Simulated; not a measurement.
**Si: from a first cell to all-electron results**

Aim: relax Si, then solve it with and without frozen cores. Methods of the runs shown: PAW, LAPW and crystal datasets. Its runs: relaxed (PAW); the reference run (LAPW, PAW and crystal datasets).

Program: an electronic-structure code. Level of theory: DFT r²SCAN, with the methods named in each step. These are calculated values, not measurements.

### Step 1. The starting structure

It takes space group Fd-3m (No. 227, cubic). Conventional cell: a = 5.431 Å, b = 5.431 Å, c = 5.431 Å, α = 90.00°, β = 90.00°, γ = 90.00°. Si (site symmetry -43m) has 4 Si at 2.35 Å as nearest neighbours.

Coordinates:

```
Si
1.0
     0.00000    2.71535    2.71535
     2.71535    0.00000    2.71535
     2.71535    2.71535    0.00000
Si
2
Direct
  0.50000 0.50000 0.50000
  0.75000 0.75000 0.75000
```

Atoms are numbered in the order of the input: Si1, Si2.

### Step 2. Relaxed, PAW

Contents of input.yaml:

```yaml
crystal:
  lattice:
    - [0.0, 2.71535, 2.71535]
    - [2.71535, 0.0, 2.71535]
    - [2.71535, 2.71535, 0.0]
  atoms:
    - { symbol: Si, position: [0.5, 0.5, 0.5] }
    - { symbol: Si, position: [0.75, 0.75, 0.75] }
kpoints:
  mp_grid: { grid: [11, 11, 11] }
scf:
  occupations: { method: fermi_dirac, width: 0.05 }
hamiltonian:
  xc: r2scan
  pseudopotentials: { kind: paw }
output:
  forces: true
  stress: true
  write_density: true
  write_potential: true
  elf: true
  volumetric_format: npy
relax:
  f_tol: 0.003
  max_steps: 80
  cell: {}
```

The run is started by

```bash
> dft run input.yaml --threads 1 --pin off --max-ram 3072MiB --backend cpu --events-out ev --progress --plain --runs-dir out
```

The program printed:

```text
Engine: dft
Pseudopotentials: kind: paw
Pseudopotential: Si, paw, valence charge 4, recommended cutoff 500 eV (meta_gga)
Functional definition: r2SCAN
  parameter k0 = 0.174
  parameter k1 = 0.065
  parameter a1 = 4.9479
  exchange = r2scan_x(k0 = k0, k1 = k1, a1 = a1)
  correlation = r2scan_c
Crystal: 2 atoms, lattice volume = 40.041 Å³
Basis set: ecut = 500 eV, 965 PW (Γ), exchange–correlation on 120×120×120 points (64 copies of the dense FFT grid, shifted against one another)
Bands: 8, of which v1, the nominal top of the filled ones, is band 4 counted from 1 (3 counted from 0)
Symmetry: 48 space group operations
Space group: Fd-3m (ITA 227), of the structure as read, at distance tolerance 3.4e-5 Å
k-points: 56 of 1331
Non-local potential: Si, projectors of the file, l = 0: 2, l = 1: 2, l = 2: 2
PAW form: soft (Blöchl's): semilocal exchange-correlation on the pseudo side does not see the compensation charge
PAW frozen core: Si, regenerated for the run's functional (the file was generated under x = pbe(κ = 0.804, μ = 0.2195149727645171), c = pbe(β = 0.06672455060314922))
PAW one-centre angular grid: Si, 302 points (default); XC on 160 Gauss nodes
Initial density: superposition of atomic densities (neutral atoms: chi_scale 0, normalization atom), corrected by the library's trained network
Initial wavefunctions: pseudopotential atomic-orbital guess
Functional: x = r2scan, c = r2scan; τ floored in thin density (d = 2e-4 eV/Å³)
SCF iter   1: F=—  HF=-1278.116973 eV  |F-HF|=—  |Δ(HF+E_count)|=         —  Δρ=3.14e-3  dr2=2.96e-3  dr2_τ=1.25e-2  ethr=1.77e-3  ⟨swp⟩=6.1  Hψ=4136  notcnv=0
preconditioner: auto → none  [insulator: Δε(μ)=0.752 eV  Ē_g=10.079 eV  σ=0.050 eV  W_gap=1.00  n_scr=8 (ndim 8)  ℏωp=16.6 eV  f_vac=0.000  D(μ)=0.00/eV (n_scr^D=0)  ε∞_Penn≈3.7]
SCF iter   2: F=—  HF=-1278.132489 eV  |F-HF|=—  |Δ(HF+E_count)|=   1.55e-2  Δρ=1.85e-3  dr2=9.12e-4  dr2_τ=4.81e-6  ethr=3.70e-5  ⟨swp⟩=2.0  Hψ=1342  notcnv=0
SCF iter   3: F=—  HF=-1278.132450 eV  |F-HF|=—  |Δ(HF+E_count)|=   3.84e-5  Δρ=2.39e-4  dr2=1.41e-5  dr2_τ=5.97e-7  ethr=1.14e-5  ⟨swp⟩=2.0  Hψ=579  notcnv=0
SCF iter   4: F=—  HF=-1278.132458 eV  |F-HF|=—  |Δ(HF+E_count)|=   7.65e-6  Δρ=4.74e-5  dr2=3.32e-7  dr2_τ=5.16e-9  ethr=1.76e-7  ⟨swp⟩=2.2  Hψ=672  notcnv=0
iter 5 did not close the SCF: its close was put off for the readings that it lacked (scf_convergence_deferred on its scf_iter line)
SCF iter   5: F=-1278.132459 eV  HF=-1278.132459 eV  |F-HF|=1.68e-8  |Δ(HF+E_count)|=   6.93e-7  Δρ=1.06e-5  dr2=2.35e-8  dr2_τ=2.11e-10  ethr=4.15e-9  ⟨swp⟩=2.0  Hψ=672  notcnv=0
SCF iter   6: F=-1278.132459 eV  HF=-1278.132459 eV  |F-HF|=1.21e-10  |Δ(HF+E_count)|=   1.90e-8  Δρ=1.00e-6  dr2=2.06e-10  dr2_τ=9.43e-13  ethr=2.93e-10  ⟨swp⟩=5.3  Hψ=2248  notcnv=0
SCF 1 converged in 6 iterations: F = -1278.132459 eV  dr2 = 2.06e-10
relax step   1: F+E_penalty+E_count = -1278.13245863 eV  Δ(F+E_penalty+E_count) = +0.000e0 eV  max|allowed force component| = 1.388e-17 eV/Å  Δτ_max = 0.0000 Å  P = +0.735 GPa  Ω = 40.041 Å³  (6 SCF iters, dr2 threshold 1.00e-7 eV, accepted)
Crystal: 2 atoms, lattice volume = 40.279 Å³
Initial density: handed on by an earlier stage of this run
Initial wavefunctions: those handed on with the density
iter 1 solved again at ethr=7.11e-7 eV; its pass at ethr=3.10e-3 eV (dr2=5.69e-5 eV) is discarded
SCF iter   1: F=—  HF=-1278.132996 eV  |F-HF|=—  |Δ(HF+E_count)|=         —  Δρ=3.14e-4  dr2=5.71e-5  dr2_τ=1.09e-5  ethr=7.11e-7  ⟨swp⟩=2.5  Hψ=4129  notcnv=0
preconditioner: auto → none  [insulator: Δε(μ)=0.796 eV  Ē_g=10.033 eV  σ=0.050 eV  W_gap=1.00  n_scr=8 (ndim 8)  ℏωp=16.5 eV  f_vac=0.000  D(μ)=0.00/eV (n_scr^D=0)  ε∞_Penn≈3.7]
SCF iter   2: F=—  HF=-1278.133103 eV  |F-HF|=—  |Δ(HF+E_count)|=   1.07e-4  Δρ=1.62e-4  dr2=1.37e-5  dr2_τ=4.42e-8  ethr=7.11e-7  ⟨swp⟩=2.4  Hψ=681  notcnv=0
SCF iter   3: F=—  HF=-1278.133102 eV  |F-HF|=—  |Δ(HF+E_count)|=   7.94e-7  Δρ=2.26e-5  dr2=3.00e-7  dr2_τ=2.09e-9  ethr=1.71e-7  ⟨swp⟩=2.1  Hψ=670  notcnv=0
SCF iter   4: F=-1278.133102 eV  HF=-1278.133102 eV  |F-HF|=2.33e-9  |Δ(HF+E_count)|=   3.80e-8  Δρ=4.55e-6  dr2=8.68e-9  dr2_τ=1.05e-10  ethr=2.50e-9  ⟨swp⟩=8.0  Hψ=2208  notcnv=0
SCF 2 converged in 4 iterations: F = -1278.133102 eV  dr2 = 8.68e-9
relax step   2: F+E_penalty+E_count = -1278.13310224 eV  Δ(F+E_penalty+E_count) = -6.436e-4 eV  max|allowed force component| = 7.401e-17 eV/Å  Δτ_max = 0.0000 Å  P = +0.149 GPa  Ω = 40.279 Å³  energy of the carried Pulay correction = -1.175e-5 eV  (4 SCF iters, dr2 threshold 2.00e-7 eV, accepted)
Crystal: 2 atoms, lattice volume = 40.341 Å³
iter 1 solved again at ethr=5.04e-8 eV; its pass at ethr=3.10e-3 eV (dr2=4.04e-6 eV) is discarded
SCF iter   1: F=—  HF=-1278.133121 eV  |F-HF|=—  |Δ(HF+E_count)|=         —  Δρ=8.37e-5  dr2=4.04e-6  dr2_τ=7.14e-7  ethr=5.04e-8  ⟨swp⟩=2.3  Hψ=4100  notcnv=0
preconditioner: auto → none  [insulator: Δε(μ)=0.799 eV  Ē_g=10.027 eV  σ=0.050 eV  W_gap=1.00  n_scr=8 (ndim 8)  ℏωp=16.5 eV  f_vac=0.000  D(μ)=0.00/eV (n_scr^D=0)  ε∞_Penn≈3.7]
SCF iter   2: F=—  HF=-1278.133128 eV  |F-HF|=—  |Δ(HF+E_count)|=   7.26e-6  Δρ=4.33e-5  dr2=9.64e-7  dr2_τ=3.14e-9  ethr=5.04e-8  ⟨swp⟩=2.4  Hψ=679  notcnv=0
SCF iter   3: F=-1278.133128 eV  HF=-1278.133128 eV  |F-HF|=4.09e-9  |Δ(HF+E_count)|=   3.49e-8  Δρ=5.84e-6  dr2=1.97e-8  dr2_τ=1.35e-10  ethr=6.97e-10  ⟨swp⟩=6.2  Hψ=2453  notcnv=0
SCF 3 converged in 3 iterations: F = -1278.133128 eV  dr2 = 1.97e-8
relax step   3: F+E_penalty+E_count = -1278.13312806 eV  Δ(F+E_penalty+E_count) = -2.582e-5 eV  max|allowed force component| = 8.327e-17 eV/Å  Δτ_max = 0.0000 Å  P = +0.002 GPa  Ω = 40.341 Å³  energy of the carried Pulay correction = -1.475e-5 eV  (3 SCF iters, dr2 threshold 5.57e-8 eV, accepted)
Initial wavefunctions: pseudopotential atomic-orbital guess (no wavefunctions were taken with the density)
iter 1 solved again at ethr=9.65e-8 eV; its pass at ethr=3.10e-3 eV (dr2=7.72e-6 eV) is discarded
SCF iter   1: F=—  HF=-1278.133143 eV  |F-HF|=—  |Δ(HF+E_count)|=         —  Δρ=6.43e-6  dr2=1.94e-8  dr2_τ=8.75e-10  ethr=9.65e-8  ⟨swp⟩=3.1  Hψ=5466  notcnv=0
preconditioner: auto → none  [insulator: Δε(μ)=0.799 eV  Ē_g=10.028 eV  σ=0.050 eV  W_gap=1.00  n_scr=8 (ndim 8)  ℏωp=16.5 eV  f_vac=0.000  D(μ)=0.00/eV (n_scr^D=0)  ε∞_Penn≈3.7]
SCF iter   2: F=—  HF=-1278.133143 eV  |F-HF|=—  |Δ(HF+E_count)|=   3.58e-7  Δρ=2.87e-6  dr2=3.14e-9  dr2_τ=3.52e-11  ethr=2.42e-10  ⟨swp⟩=2.5  Hψ=667  notcnv=0
SCF iter   3: F=-1278.133143 eV  HF=-1278.133143 eV  |F-HF|=3.57e-11  |Δ(HF+E_count)|=   1.30e-9  Δρ=2.14e-7  dr2=2.60e-12  dr2_τ=6.04e-13  ethr=1.00e-12  ⟨swp⟩=5.5  Hψ=2595  notcnv=0
SCF 4 converged in 3 iterations: F = -1278.133143 eV  dr2 = 2.60e-12
relax step   4: F+E_penalty+E_count = -1278.13314308 eV  Δ(F+E_penalty+E_count) = -1.502e-5 eV  max|allowed force component| = 1.203e-16 eV/Å  Δτ_max = 0.0000 Å  P = +0.001 GPa  Ω = 40.341 Å³  stress off target by 1.41e-3 GPa  SCF on the basis re-selected at this cell (its energy is not comparable with the rows above)  (3 SCF iters)
basis re-selected at this cell: Δ(F+E_penalty+E_count) = -1.502e-5 eV, ΔP = -0.000 GPa vs the last step (what re-selecting the basis moved, of the pressure what is left beyond the Pulay correction that the steps carried, after the strain that the cell walked since its last selection, with what the two solves' SCF thresholds leave and, on support functions, any second-order correction that the steps lacked; it is no measure of the basis error at this ecutwfc). This SCF's stress stands 1.41e-3 GPa from its target on what of the cell is left free (relax.cell.stress_tol is 5.00e-2 GPa) and its largest allowed force component is 1.20e-16 eV/Å (relax.f_tol is 3.00e-3 eV/Å): within both
SCF converged after 3 iterations
Free energy (F): -1278.133143 eV
Harris-Foulkes:  -1278.133143 eV  (|F-HF|=3.57e-11)
Internal energy: -1278.133140 eV  (E = F + TS)
E sigma→0 (E₀):  -1278.133142 eV
Entropy (-TS):   -0.000003 eV (-0.002 meV/atom)
Fermi energy:    6.454500 eV
--- Per-component energies (eV) ---
  E_band       = 6.416204
  E_kinetic    = 80.803462
  E_local      = -53.780567  (includes V_loc(G=0)·N_el)
  E_nonlocal   = 49.997951
  E_hartree    = 14.986083
  E_xc         = -103.009688
  E_vxc        = -99.484284  (∫ρ·V_xc dr)
  E_paw        = -1039.012441  (= ΣΔE_a)
  E_vpaw       = -4.984862  (= ΣTr[D̂ρ^β])
  E_aug_tail   = 0.000009  (compensation charges beyond the density's cutoff)
  E_vtau       = 3.892324  (kinetic-family band-sum trace: ∫τ·v_τ [+ j·A + Jᵃ·Aᵃ] dr)
  E_ewald      = -227.965083
  E_core_change = -0.152866  (= ΣΔE_core)
  E_smearing   = -0.000003  (= −TS)
  E_closure    = -0.000000  (closes the sum)
  Σ components = -1278.133143   (vs F -1278.133143, Δ=0.00e0)
--- Forces (eV/Å), atoms counted from 1 ---
  atom   1  Si    -0.00000000    -0.00000000    -0.00000000
  atom   2  Si     0.00000000     0.00000000     0.00000000
  max |Σ_I F_I| component: 3.70e-17 eV/Å
--- Stress (GPa, compression-positive) ---
        0.001405      -0.000000       0.000000
        0.000000       0.001405      -0.000000
        0.000000      -0.000000       0.001405
  P = ⅓ Tr σ = 0.0014 GPa (0.014 kbar)
--- Band table (eV; the first three rows and the last of 56) ---
  k-point 0: bands = ["-6.4070", "6.0762", "6.0762", "6.0762", "8.8156", "8.8156", "8.8156", "9.9633"]
  k-point 1: bands = ["-6.2937", "5.0712", "5.8996", "5.8996", "8.9111", "9.0759", "9.0759", "10.7085"]
  k-point 2: bands = ["-5.9582", "3.3283", "5.5391", "5.5391", "8.6578", "9.5774", "9.5774", "12.3256"]
  k-point 55: bands = ["-2.2981", "-1.5228", "1.7952", "2.5170", "9.7043", "11.0253", "11.8555", "11.8714"]
--- Relaxed structure (3 steps of the walk, 3 accepted, 1 SCFs on fresh bases) ---
  F+E_penalty+E_count = -1278.13314308 eV   max|allowed force component| = 1.203e-16 eV/Å   (the final SCF, on the basis selected at the relaxed cell)
  cell:  # Å, volume = 40.3406 Å³
    - [1.9744566627470413e-34, 2.722100457566378, 2.722100457566378]
    - [2.722100457566378, 2.038148813158236e-34, 2.722100457566378]
    - [2.722100457566378, 2.722100457566378, 3.2482996709709386e-34]
  atoms:
    - { symbol: Si, position: [0.5, 0.5, 0.5] }
    - { symbol: Si, position: [0.7499999999999999, 0.7499999999999999, 0.7499999999999999] }
```

It took 11 s on 1 thread of Arm Neoverse V1, shared host; peak memory 0.41 GiB.

Step by step:

```csv
step,energy from step 1 (eV/cell),largest force component (eV/Å),pressure (GPa),volume (Å³)
1,0.0000,0.0000,0.74,40.04
2,-0.0006,0.0000,0.15,40.28
3,-0.0007,0.0000,0.00,40.34
4,-0.0007,0.0000,0.00,40.34
```

Step 1 is the start. Step 4 repeats the geometry before on a plane-wave basis chosen anew for that cell, so the energy can jump there without any move; the table keeps such jumps.

| input's cell | before | after | change |
| --- | --- | --- | --- |
| a (Å) | 3.840 | 3.850 | +0.2 % |
| b (Å) | 3.840 | 3.850 | +0.2 % |
| c (Å) | 3.840 | 3.850 | +0.2 % |
| volume (Å³/atom) | 20.02 | 20.17 | +0.7 % |

This run gives: pressure 0.00 GPa; gap on the k mesh 0.80 eV (an odd mesh misses the zone boundary).

### Step 3. The relaxed cell, LAPW

Contents of input.yaml:

```yaml
crystal:
  lattice:
    - [0.0, 2.7221004576, 2.7221004576]
    - [2.7221004576, 0.0, 2.7221004576]
    - [2.7221004576, 2.7221004576, 0.0]
  atoms:
    - { symbol: Si, position: [0.5, 0.5, 0.5] }
    - { symbol: Si, position: [0.75, 0.75, 0.75] }
kpoints:
  mp_grid: { grid: [11, 11, 11] }
scf:
  occupations: { method: fermi_dirac, width: 0.05 }
hamiltonian:
  xc: r2scan
  pseudopotentials: { kind: all_electron, lapw: { basis_error: 0.0005 } }
output:
  forces: true
  stress: true
  eigenvalues: true
```

The run is started by

```bash
> dft run input.yaml --threads 1 --pin off --max-ram 3072MiB --backend cpu --events-out ev --progress --plain --runs-dir out
```

The program printed, cut to the lines that bear on the results:

```text
LAPW: plane waves up to 7.958 Å⁻¹, error target 5.0e-4 eV per atom; small_component_spin mean_spin; Si in spheres of 1.179 Å, 12 of its electrons in bands, Dirac shells []
[...]
Pseudopotentials: kind: all_electron
Pseudopotential: Si, LAPW, valence charge 12, Koelling and Harmon's equation, gaussian nucleus
[... 1 set-up line as earlier in the session ...]
[...]
Crystal: 2 atoms, lattice volume = 40.341 Å³
Basis set: ecut = 241.29885828501978 eV, 331 PW (Γ), exchange–correlation at level 3
Bands: 16, of which v1, the nominal top of the filled ones, is band 12 counted from 1 (11 counted from 0)
[... 2 set-up lines as earlier in the session ...]
k-points: 56 of 1331
[...]
SCF iter   1: F=—  HF=-15791.339033 eV  |F-HF|=—  |Δ(HF+E_count)|=         —  Δρ=4.10e-2  dr2=6.95e-1  dr2_τ=3.27e-2  ethr=2.89e-3  ⟨swp⟩=2.0  Hψ=6317  notcnv=0
[...]
SCF converged after 6 iterations
Free energy (F): -15791.349255 eV
[...]
E sigma→0 (E₀):  -15791.349254 eV
Entropy (-TS):   -0.000003 eV (-0.001 meV/atom)
Fermi energy:    7.671150 eV
[...]
--- Forces (eV/Å), atoms counted from 1 ---
  atom   1  Si    -0.00000000    -0.00000000     0.00000000
  atom   2  Si    -0.00000000     0.00000000     0.00000000
[...]
--- Stress (GPa, compression-positive) ---
        0.005266      -0.000000      -0.000000
       -0.000000       0.005266       0.000000
       -0.000000       0.000000       0.005266
  P = ⅓ Tr σ = 0.0053 GPa (0.053 kbar)
--- Band table (eV; the first three rows and the last of 56) ---
  k-point 0: bands = ["-130.3936", "-130.3858", "-84.5466", "-84.5466", "-84.5466", "-84.5292", "-84.5292", "-84.5292", "-5.1931", "7.2910", "7.2910", "7.2910", "10.0333", "10.0333", "10.0333", "11.1793"]
[...]
```

Wall time 6.8 s (1 thread of Arm Neoverse V1, shared host); peak memory 0.29 GiB.

Read from it: pressure 0.01 GPa; gap on the k mesh 0.80 eV (an odd mesh misses the zone boundary).

### Step 4. The relaxed cell, PAW

Changes to input.yaml since step 3:

```diff
@@ -14,3 +14,3 @@
   xc: r2scan
-  pseudopotentials: { kind: all_electron, lapw: { basis_error: 0.0005 } }
+  pseudopotentials: { kind: paw }
 output:
```

The run is started by

```bash
> dft run input.yaml --threads 1 --pin off --max-ram 3072MiB --backend cpu --events-out ev --progress --plain --runs-dir out
```

The program printed, cut to the lines that bear on the results:

```text
[...]
[... 3 set-up lines as earlier in the session ...]
[...]
Crystal: 2 atoms, lattice volume = 40.341 Å³
Basis set: ecut = 500 eV, 965 PW (Γ), exchange–correlation on 120×120×120 points (64 copies of the dense FFT grid, shifted against one another)
Bands: 8, of which v1, the nominal top of the filled ones, is band 4 counted from 1 (3 counted from 0)
[... 2 set-up lines as earlier in the session ...]
k-points: 56 of 1331
[...]
SCF iter   1: F=—  HF=-1278.118135 eV  |F-HF|=—  |Δ(HF+E_count)|=         —  Δρ=3.12e-3  dr2=3.07e-3  dr2_τ=1.21e-2  ethr=1.77e-3  ⟨swp⟩=6.1  Hψ=4139  notcnv=0
[...]
SCF iter   6: F=-1278.133143 eV  HF=-1278.133143 eV  |F-HF|=1.08e-10  |Δ(HF+E_count)|=   1.59e-8  Δρ=9.33e-7  dr2=1.81e-10  dr2_τ=9.60e-13  ethr=2.47e-10  ⟨swp⟩=2.1  Hψ=1635  notcnv=0
[...]
SCF converged after 6 iterations
Free energy (F): -1278.133143 eV
[...]
E sigma→0 (E₀):  -1278.133142 eV
Entropy (-TS):   -0.000003 eV (-0.002 meV/atom)
Fermi energy:    6.454500 eV
[...]
--- Forces (eV/Å), atoms counted from 1 ---
  atom   1  Si     0.00000000    -0.00000000    -0.00000000
  atom   2  Si     0.00000000     0.00000000     0.00000000
[...]
--- Stress (GPa, compression-positive) ---
        0.001386       0.000000      -0.000000
        0.000000       0.001386       0.000000
       -0.000000      -0.000000       0.001386
  P = ⅓ Tr σ = 0.0014 GPa (0.014 kbar)
--- Band table (eV; the first three rows and the last of 56) ---
  k-point 0: bands = ["-6.4070", "6.0762", "6.0762", "6.0762", "8.8156", "8.8156", "8.8156", "9.9633"]
[...]
```

Run time: 3 s. Hardware: 1 thread of Arm Neoverse V1, shared host; peak memory 0.4 GiB.

This run gives: pressure 0.00 GPa; gap on the k mesh 0.80 eV (an odd mesh misses the zone boundary).

### Step 5. The relaxed cell, crystal datasets

Changes to input.yaml since step 4:

```diff
@@ -14,3 +14,3 @@
   xc: r2scan
-  pseudopotentials: { kind: paw }
+  pseudopotentials: { kind: all_electron, datasets: crystal }
 output:
```

The run is started by

```bash
> dft run input.yaml --threads 1 --pin off --max-ram 3072MiB --backend cpu --events-out ev --progress --plain --runs-dir out
```

The program printed, cut to the lines that bear on the results:

```text
[...]
[... 1 set-up line as earlier in the session ...]
Pseudopotential: Si, paw, valence charge 4, recommended cutoff 180 eV (normal), Koelling and Harmon's equation, gaussian nucleus
[... 1 set-up line as earlier in the session ...]
[...]
Crystal: 2 atoms, lattice volume = 40.341 Å³
Basis set: ecut = 180 eV, 229 PW (Γ), exchange–correlation on 72×72×72 points (27 copies of the dense FFT grid, shifted against one another)
Bands: 8, of which v1, the nominal top of the filled ones, is band 4 counted from 1 (3 counted from 0)
[... 2 set-up lines as earlier in the session ...]
k-points: 56 of 1331
[...]
SCF iter   1: F=—  HF=-15791.347056 eV  |F-HF|=—  |Δ(HF+E_count)|=         —  Δρ=4.53e-2  dr2=7.32e-1  dr2_τ=1.17e-2  ethr=7.97e-3  ⟨swp⟩=3.3  Hψ=2991  notcnv=0
[...]
Past the cutoffs: a stress includes 0.0021 GPa for waves and charges beyond them, in addition to the slope of what the spheres take
In the spheres:  the bands' charges fall short by 5.1e-7 e at most (sound up to 1e-3)
Fermi energy:    7.671108 eV
[...]
  The terms above E_closure are by the made datasets' own strengths, without shells solved beside the bands.
--- Forces (eV/Å), atoms counted from 1 ---
  atom   1  Si     0.00000000     0.00000000    -0.00000000
  atom   2  Si    -0.00000000     0.00000000    -0.00000000
[...]
--- Stress (GPa, compression-positive) ---
       -0.001227       0.000000      -0.000000
       -0.000000      -0.001227      -0.000000
        0.000000      -0.000000      -0.001227
  P = ⅓ Tr σ = -0.0012 GPa (-0.012 kbar)
--- Band table (eV; the first three rows and the last of 56) ---
  k-point 0: bands = ["-5.1930", "7.2910", "7.2910", "7.2910", "10.0333", "10.0333"]
[...]
```

It took 3.5 s on 1 thread of Arm Neoverse V1, shared host; peak memory 0.3 GiB.

Result: pressure 0.00 GPa; gap on the k mesh 0.80 eV (an odd mesh misses the zone boundary).

### Step 6. All runs together

| run | pressure (GPa) | gap on the k mesh (eV) | SCF cycles, all passes | time |
| --- | --- | --- | --- | --- |
| Relaxed cell, LAPW | 0.01 | 0.80 | 6 | 6.8 s |
| Relaxed cell, PAW | 0.00 | 0.80 | 6 | 3 s |
| Relaxed cell, crystal datasets | 0.00 | 0.80 | 6 | 3.5 s |

### Step 7. Summary of results

```
             quantity                  value
volume, relaxed (PAW)  20.170 Å³/atom, Fd-3m
           gap (LAPW)                0.80 eV
```

What this shows: Relaxing changes the volume by +0.7 %, to 20.17 Å³/atom. The gap is 0.80 eV on the k mesh. It is the Kohn-Sham gap of a semilocal functional, which mostly lies below the gap found in experiment. In pressure, PAW differs from LAPW by less than 0.01 GPa and less than 0.01 eV in the gap.
